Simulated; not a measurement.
# GeNO (doublet): one geometry, many settings at a displaced geometry (v1)

What do other methods and options give for GeNO (doublet) at this geometry, and how long do they take?

Program: an electronic-structure code, Gaussian basis. Level of theory: the settings change from run to run. These are calculated values, not measurements.

19 further runs of the same task are left out: 6 that didn't finish, 13 set aside as unsound or not needed. Runs told in other sessions of the task aren't counted.

### 1 The system

The geometry is a PBE0/def2-TZVP stationary point (not a proven minimum) with its atoms shifted at random (size 0.040 Å). No spin-orbit coupling is included. The filled d shell of Ge may be among the frozen orbitals whatever the setting's name suggests.

3 atoms, charge 0, spin multiplicity 2.

Atoms are counted from 1 here; the program's logs count them from 0.

Bond lengths: Ge1–N2 1.749 Å, N2–O3 1.234 Å. Angles: Ge1–N2–O3 176.0°.

### 2 MP2 on ROHF/cc-pVDZ

in.yaml reads:

```yaml
crystal:
  periodic: [false, false, false]
  atoms:
    - {symbol: Ge, position_ang: [-0.015433, -0.009008, 1.576240]}
    - {symbol: N, position_ang: [-0.016266, -0.025151, -0.172213]}
    - {symbol: O, position_ang: [0.031698, 0.034159, -1.404027]}
basis:
  gaussian: {orbitals: cc-pVDZ}
magnetization: {spin_polarized: false, initial_magnetization: 1}
correlation: {method: mp2, electrons: outside_noble_gas}
```

Command:

```
> dft run in.yaml --threads 1 --pin off --events-out ev --progress --plain --max-ram 2393MiB
```

What it wrote:

```text
Functional definition: HF
  name "HF"
  cite "Fock, Z. Phys. 61, 126 (1930) doi:10.1007/BF01340294"
  parent pbe
  exchange = exact_x
  correlation = 0
596 factors; integrals over basis functions are off by at most 9.7e-4 eV
mean field evaluation 1: about -59986.1649 eV, gradient 2.4e1 eV
mean field evaluation 2: about -59986.2223 eV, gradient 2.4e1 eV
mean field evaluation 4: about -59988.0859 eV, gradient 2.9e0 eV
mean field evaluation 8: about -59988.1877 eV, gradient 9.5e-1 eV
mean field evaluation 16: about -59988.2971 eV, gradient 4.8e-3 eV
mean field evaluation 32: about -59986.6367 eV, gradient 2.1e1 eV
mean field evaluation 64: about -59988.2942 eV, gradient 4.0e-2 eV
mean field evaluation 96: about -59988.2970 eV, gradient 4.2e-3 eV
mean field evaluation 128: about -59988.2970 eV, gradient 1.6e-2 eV
mean field evaluation 160: about -59988.2968 eV, gradient 1.5e-2 eV
mean field evaluation 192: about -59988.2949 eV, gradient 7.1e-2 eV
mean field -59988.29709451 eV, -2204.5292566951 hartree, gradient 5.3e-10 eV, S^2 0.750000; 9 other end points of the search recorded, 0 dependent functions left out
mean field evaluation 224: about -59989.0071 eV, gradient 2.1e0 eV
unrestricted determinant -59989.07884608 eV, -2204.5579855352 hartree, S^2 1.4262
16 core orbitals not correlated: weight in the atoms' cores, before any rotation towards them, 0.996 or more for the frozen orbitals, at most 0.002 for the correlated occupied ones
reference -59988.29709451 eV, -2204.5292566951 hartree; 8, 7 occupied and 31, 32 virtual orbitals, 596 factors
second order -11.75844777 eV of doubles, -0.12973235 eV of singles
Total energy: -60000.18527463 eV, -2204.9661392565 hartree
```

It took 12 s on 1 thread of Intel Xeon Platinum 8259CL at 2.50GHz, shared host.

### 3 HF (ROHF)/cc-pVDZ

in.yaml: that of step 2 with these lines changed.

```diff
@@ -7,4 +7,5 @@
 basis:
-  gaussian: {orbitals: cc-pVDZ}
+  gaussian: {orbitals: cc-pVDZ, fitting: {mean_field: def2-universal-jkfit}}
 magnetization: {spin_polarized: false, initial_magnetization: 1}
-correlation: {method: mp2, electrons: outside_noble_gas}
+hamiltonian: {xc: hf}
+output: {forces: true, orbitals: {seedname: orbitals}}
```

Same command.

What it wrote, cut to the lines that bear on the results:

```text
Functional definition: HF
  name "HF"
  cite "Fock, Z. Phys. 61, 126 (1930) doi:10.1007/BF01340294"
  parent pbe
[...]
420 factors; integrals over basis functions are off by at most 8.9e-2 eV
[...]
mean field -59988.29292175 eV, -2204.5291033490 hartree, gradient 5.6e-6 eV, S^2 0.750000; 3 other end points of the search recorded, 0 dependent functions left out
[...]
reference -59988.29292175 eV, -2204.5291033490 hartree; 24, 23 occupied and 31, 32 virtual orbitals, 420 factors
Total energy: -59988.29292175 eV, -2204.5291033490 hartree
Atom 0 at    -0.015433    -0.009008     1.576240 Å, force    -0.012467    -0.038648    -2.400470 eV/Å
Atom 1 at    -0.016266    -0.025151    -0.172213 Å, force     0.123856     0.179911    -0.047429 eV/Å
Atom 2 at     0.031698     0.034159    -1.404027 Å, force    -0.111388    -0.141262     2.447898 eV/Å
Dipole moment:     0.000180     0.005983     0.669882 e Å
```

Wall time 3.6 s (1 thread of Intel Xeon Platinum 8259CL at 2.50GHz, shared host).

### 4 CISD/cc-pVDZ

in.yaml reads:

```yaml
crystal:
  periodic: [false, false, false]
  atoms:
    - {symbol: Ge, position_ang: [-0.015433, -0.009008, 1.576240]}
    - {symbol: N, position_ang: [-0.016266, -0.025151, -0.172213]}
    - {symbol: O, position_ang: [0.031698, 0.034159, -1.404027]}
basis:
  gaussian: {orbitals: cc-pVDZ, point_charges: [{charge: 1.00, position_ang: [3.477, 0.682, -0.304]}]}
magnetization: {spin_polarized: false, initial_magnetization: 1}
correlation: {active_space: {ras: {orbitals: [7, 1, 31], electrons: 15, max_holes: 2, max_particles: 2}, fixed_orbitals: true}}
scf: {lower_state_search: off}
```

The command is unchanged.

What it wrote, cut to the lines that bear on the results:

```text
Functional definition: HF
  name "HF"
  cite "Fock, Z. Phys. 61, 126 (1930) doi:10.1007/BF01340294"
  parent pbe
[...]
596 factors; integrals over basis functions are off by at most 9.8e-4 eV
[...]
mean field -59988.60884561 eV, -2204.5407133366 hartree, gradient 2.5e-6 eV, S^2 0.750000; 0 other end points of the search recorded, 0 dependent functions left out
reference -59988.60884561 eV, -2204.5407133366 hartree; 24, 23 occupied and 31, 32 virtual orbitals, 596 factors
state -59999.22099915 eV, -2204.9307027860 hartree
Total energy: -59999.22099915 eV, -2204.9307027860 hartree
Checks for a lower state left out: stability, starts, cluster_reference, orbital_swaps, neighbouring_geometries, increment
```

Wall time 9 s (1 thread of Intel Xeon Platinum 8259CL at 2.50GHz, shared host).

From the report: 122,427 determinants.

### 5 HF (ROHF)/cc-pVDZ

in.yaml reads:

```yaml
crystal:
  periodic: [false, false, false]
  atoms:
    - {symbol: Ge, position_ang: [-0.015433, -0.009008, 1.576240]}
    - {symbol: N, position_ang: [-0.016266, -0.025151, -0.172213]}
    - {symbol: O, position_ang: [0.031698, 0.034159, -1.404027]}
basis:
  gaussian: {orbitals: cc-pVDZ}
magnetization: {spin_polarized: false, initial_magnetization: 1}
hamiltonian: {xc: hf}
output: {forces: true, orbitals: {seedname: orbitals}}
```

The command is unchanged.

What it wrote, cut to the lines that bear on the results:

```text
Functional definition: HF
  name "HF"
  cite "Fock, Z. Phys. 61, 126 (1930) doi:10.1007/BF01340294"
  parent pbe
[...]
596 factors; integrals over basis functions are off by at most 9.7e-4 eV
[...]
mean field -59988.29709451 eV, -2204.5292566951 hartree, gradient 4.9e-10 eV, S^2 0.750000; 2 other end points of the search recorded, 0 dependent functions left out
[...]
reference -59988.29709451 eV, -2204.5292566951 hartree; 24, 23 occupied and 31, 32 virtual orbitals, 596 factors
Total energy: -59988.29709451 eV, -2204.5292566951 hartree
Atom 0 at    -0.015433    -0.009008     1.576240 Å, force    -0.012507    -0.038695    -2.399130 eV/Å
Atom 1 at    -0.016266    -0.025151    -0.172213 Å, force     0.124140     0.180272    -0.053605 eV/Å
Atom 2 at     0.031698     0.034159    -1.404027 Å, force    -0.111633    -0.141578     2.452735 eV/Å
Dipole moment:     0.000178     0.005979     0.669835 e Å
```

It took 4.5 s on 1 thread of Intel Xeon Platinum 8259CL at 2.50GHz, shared host.

### 6 CISD/cc-pVDZ

in.yaml: that of step 5 with these lines changed.

```diff
@@ -9,3 +9,4 @@
 magnetization: {spin_polarized: false, initial_magnetization: 1}
-hamiltonian: {xc: hf}
-output: {forces: true, orbitals: {seedname: orbitals}}
+correlation: {active_space: {ras: {orbitals: [7, 1, 31], electrons: 15, max_holes: 2, max_particles: 2}, fixed_orbitals: true}}
+accuracy: high
+output: {forces: true}
```

Same command.

What it wrote, cut to the lines that bear on the results:

```text
Functional definition: HF
  name "HF"
  cite "Fock, Z. Phys. 61, 126 (1930) doi:10.1007/BF01340294"
  parent pbe
[...]
1067 factors; integrals over basis functions are off by at most 4.4e-9 eV
[...]
mean field -59988.29728240 eV, -2204.5292635999 hartree, gradient 2.9e-8 eV, S^2 0.750000; 9 other end points of the search recorded, 0 dependent functions left out
reference -59988.29728240 eV, -2204.5292635999 hartree; 24, 23 occupied and 31, 32 virtual orbitals, 1067 factors
state -59998.95823510 eV, -2204.9210463852 hartree
[...]
Total energy: -59998.95823510 eV, -2204.9210463852 hartree
Atom 0 at    -0.015433    -0.009008     1.576240 Å, force    -0.031085    -0.050547    -0.619651 eV/Å
Atom 1 at    -0.016266    -0.025151    -0.172213 Å, force     0.188366     0.254617    -2.297246 eV/Å
Atom 2 at     0.031698     0.034159    -1.404027 Å, force    -0.157281    -0.204070     2.916897 eV/Å
Dipole moment:    -0.002756     0.000960     0.582421 e Å
```

Run time: 23 s. Hardware: 1 thread of Intel Xeon Platinum 8259CL at 2.50GHz, shared host.

From the report: 62,427 determinants.

### 7 MP2 on ROHF/def2-SVP

in.yaml reads:

```yaml
crystal:
  periodic: [false, false, false]
  atoms:
    - {symbol: Ge, position_ang: [-0.015433, -0.009008, 1.576240]}
    - {symbol: N, position_ang: [-0.016266, -0.025151, -0.172213]}
    - {symbol: O, position_ang: [0.031698, 0.034159, -1.404027]}
basis:
  gaussian: {orbitals: def2-SVP}
magnetization: {spin_polarized: false, initial_magnetization: 1}
correlation: {method: mp2, electrons: outside_noble_gas}
```

Launched as before.

What it wrote, cut to the lines that bear on the results:

```text
Functional definition: HF
  name "HF"
  cite "Fock, Z. Phys. 61, 126 (1930) doi:10.1007/BF01340294"
  parent pbe
[...]
586 factors; integrals over basis functions are off by at most 1.1e-3 eV
[...]
mean field -59978.83760174 eV, -2204.1816267475 hartree, gradient 1.5e-9 eV, S^2 0.750000; 9 other end points of the search recorded, 0 dependent functions left out
[...]
unrestricted determinant -59979.61423229 eV, -2204.2101673938 hartree, S^2 1.4263
16 core orbitals not correlated: weight in the atoms' cores, before any rotation towards them, 0.997 or more for the frozen orbitals, at most 0.002 for the correlated occupied ones
reference -59978.83760174 eV, -2204.1816267475 hartree; 8, 7 occupied and 36, 37 virtual orbitals, 586 factors
second order -11.67883524 eV of doubles, -0.12831484 eV of singles
Total energy: -59990.64475182 eV, -2204.6155315098 hartree
```

Run time: 12 s. Hardware: 1 thread of Intel Xeon Platinum 8259CL at 2.50GHz, shared host.

### 8 NEVPT2(7,4)/cc-pVDZ

in.yaml: that of step 7 with these lines changed.

```diff
@@ -7,4 +7,4 @@
 basis:
-  gaussian: {orbitals: def2-SVP}
+  gaussian: {orbitals: cc-pVDZ}
 magnetization: {spin_polarized: false, initial_magnetization: 1}
-correlation: {method: mp2, electrons: outside_noble_gas}
+correlation: {method: sc_nevpt2, electrons: outside_noble_gas, active_space: {window: {electrons: 7, orbitals: 4}, states: [{multiplicity: 2, weights: [1, 1, 1, 1]}], root: 1}}
```

The command is unchanged.

What it wrote, cut to the lines that bear on the results:

```text
Functional definition: HF
  name "HF"
  cite "Fock, Z. Phys. 61, 126 (1930) doi:10.1007/BF01340294"
  parent pbe
[...]
1013 factors; integrals over basis functions are off by at most 1.9e-7 eV
[...]
mean field -59988.29728221 eV, -2204.5292635928 hartree, gradient 1.5e-6 eV, S^2 0.750000; 9 other end points of the search recorded, 0 dependent functions left out
reference -59988.29728221 eV, -2204.5292635928 hartree; 24, 23 occupied and 31, 32 virtual orbitals, 1013 factors
state -59988.13358906 eV, -2204.5232479807 hartree
state -59988.06006843 eV, -2204.5205461474 hartree
state -59981.70088154 eV, -2204.2868503394 hartree
state -59981.44614316 eV, -2204.2774888767 hartree
state -59988.13358906 eV, -2204.5232479807 hartree; corrected -60000.25353979 eV, -2204.9686479548 hartree
state -59988.06006843 eV, -2204.5205461474 hartree; corrected -60000.13793406 eV, -2204.9643995225 hartree
state -59981.70088154 eV, -2204.2868503394 hartree; corrected -59996.41868730 eV, -2204.8277197252 hartree
state -59981.44614316 eV, -2204.2774888767 hartree; corrected -59995.04790496 eV, -2204.7773444034 hartree
Total energy: -60000.13793406 eV, -2204.9643995225 hartree
```

Wall time 23 s (1 thread of Intel Xeon Platinum 8259CL at 2.50GHz, shared host).

From the report: 2 determinants; active occupations (of the averaged states) 1.75, 1.75, 1.75, 1.75.

### 9 CCSD/cc-pVDZ

in.yaml reads:

```yaml
crystal:
  periodic: [false, false, false]
  atoms:
    - {symbol: Ge, position_ang: [-0.015433, -0.009008, 1.576240]}
    - {symbol: N, position_ang: [-0.016266, -0.025151, -0.172213]}
    - {symbol: O, position_ang: [0.031698, 0.034159, -1.404027]}
basis:
  gaussian: {orbitals: cc-pVDZ}
magnetization: {spin_polarized: true, initial_magnetization: 1}
hamiltonian: {xc: {name: B3LYP}}
correlation: {method: ccsd, electrons: valence}
scf: {lower_state_search: off}
```

Same command.

What it wrote, cut to the lines that bear on the results:

```text
Functional definition: B3LYP
  name "B3LYP"
  cite "Stephens, Devlin, Chabalowski & Frisch, J. Phys. Chem. 98, 11623 (1994) doi:10.1021/j100096a001"
  cite "Becke, Phys. Rev. A 38, 3098 (1988) doi:10.1103/PhysRevA.38.3098"
  cite "Lee, Yang & Parr, Phys. Rev. B 37, 785 (1988) doi:10.1103/PhysRevB.37.785"
  cite "Vosko, Wilk & Nusair, Can. J. Phys. 58, 1200 (1980) doi:10.1139/p80-159"
[...]
596 factors; integrals over basis functions are off by at most 9.7e-4 eV
[...]
mean field -60053.16481526 eV, -2206.9131014639 hartree, gradient 7.4e-6 eV, S^2 0.761157; 0 other end points of the search recorded, 0 dependent functions left out
11 core orbitals not correlated: weight in the atoms' cores, before any rotation towards them, 1.000 or more for the frozen orbitals, at most 0.000 for the correlated occupied ones
reference -59987.60884802 eV, -2204.5039641029 hartree; 13, 12 occupied and 31, 32 virtual orbitals, 596 factors
second order -13.60151603 eV of doubles, -0.61795566 eV of singles
cycle   1  -12.12913815 eV  change     2.1e0 eV  update   2.2e-1
[...]
cycle  15  -13.18051848 eV  change    9.7e-6 eV  update   8.3e-6
Total energy: -60000.78936649 eV, -2204.9883392228 hartree
Checks for a lower state left out: stability, starts, cluster_reference, orbital_swaps, neighbouring_geometries, increment
```

Run time: 4.5 s. Hardware: 1 thread of Intel Xeon Platinum 8259CL at 2.50GHz, shared host.

From the report: ⟨S²⟩ of the determinant 0.761 (pure doublet: 0.75); correlation -13.1805 eV; T1 0.012; largest double amplitude 0.15. The orbitals are Kohn-Sham ones, so correlation energy and T1 don't compare with those on Hartree-Fock orbitals.

### 10 CCSD/cc-pVDZ

in.yaml reads:

```yaml
crystal:
  periodic: [false, false, false]
  atoms:
    - {symbol: Ge, position_ang: [-0.015433, -0.009008, 1.576240]}
    - {symbol: N, position_ang: [-0.016266, -0.025151, -0.172213]}
    - {symbol: O, position_ang: [0.031698, 0.034159, -1.404027]}
basis:
  gaussian: {orbitals: cc-pVDZ}
magnetization: {spin_polarized: false, initial_magnetization: 1}
hamiltonian: {xc: {name: PBE}}
correlation: {method: ccsd, electrons: outside_noble_gas}
```

The command is unchanged.

What it wrote, cut to the lines that bear on the results:

```text
Functional definition: PBE
  name "PBE"
  cite "Perdew, Burke & Ernzerhof, Phys. Rev. Lett. 77, 3865 (1996) doi:10.1103/PhysRevLett.77.3865"
  parent pbe
[...]
596 factors; integrals over basis functions are off by at most 9.7e-4 eV
[...]
mean field -60040.20027889 eV, -2206.4366635399 hartree, gradient 4.1e-10 eV, S^2 0.750000; 5 other end points of the search recorded, 0 dependent functions left out
[...]
unrestricted determinant -59989.07884608 eV, -2204.5579855352 hartree, S^2 1.4262
16 core orbitals not correlated: weight in the atoms' cores, before any rotation towards them, 0.995 or more for the frozen orbitals, at most 0.003 for the correlated occupied ones
reference -59987.08315793 eV, -2204.4846453486 hartree; 8, 7 occupied and 31, 32 virtual orbitals, 596 factors
second order -13.44833174 eV of doubles, -0.74050838 eV of singles
cycle   1  -11.71149478 eV  change     2.4e0 eV  update   2.6e-1
[...]
cycle  15  -12.95410808 eV  change   -1.4e-6 eV  update   6.1e-6
WARN: the results are in doubt because among natural orbitals full CI differs from the method by -0.127 eV
Total energy: -60000.03726601 eV, -2204.9607000400 hartree
In doubt: among natural orbitals full CI differs from the method by -0.127 eV
```

Run time: 16 s. Hardware: 1 thread of Intel Xeon Platinum 8259CL at 2.50GHz, shared host.

From the report: correlation -12.9541 eV; T1 0.021; largest double amplitude 0.15. The orbitals are Kohn-Sham ones, so correlation energy and T1 don't compare with those on Hartree-Fock orbitals. Mind the lines of doubt at the end of the log.

### 11 The runs in one table

 † marks a result that the program doubts.

```tsv
level	correlated	functions	energy (eV)	time
MP2 on ROHF/cc-pVDZ	outside noble gas	55	-60000.1853	12 s
HF (ROHF)/cc-pVDZ		55	-59988.2929	3.6 s
CISD/cc-pVDZ (beside a point charge)	outside noble gas	55	-59999.2210	9 s
HF (ROHF)/cc-pVDZ		55	-59988.2971	4.5 s
CISD/cc-pVDZ	outside noble gas	55	-59998.9582	23 s
MP2 on ROHF/def2-SVP	outside noble gas	60	-59990.6448	12 s
NEVPT2(7,4)/cc-pVDZ (excited root 1 of an average)	outside noble gas	55	-60000.1379	23 s
CCSD/cc-pVDZ (on B3LYP orbitals)	valence	55	-60000.7894	4.5 s
CCSD/cc-pVDZ (on PBE orbitals) †	outside noble gas	55	-60000.0373	16 s
```

### 12 What came out

```
quantity                     value
    runs                         9
quickest  HF (ROHF)/cc-pVDZ, 3.6 s
 slowest        CISD/cc-pVDZ, 23 s
```

In words: Total energies in different bases, with other cores or another treatment of relativity can't be set against each other. «valence» and «outside noble gas» are the program's key words; the logs give how many orbitals each freezes, and for Ga to Kr the 3d shell needn't follow the word's plain sense. CISD/cc-pVDZ took 6 times as long as HF (ROHF)/cc-pVDZ; the jobs differ in more than the method.
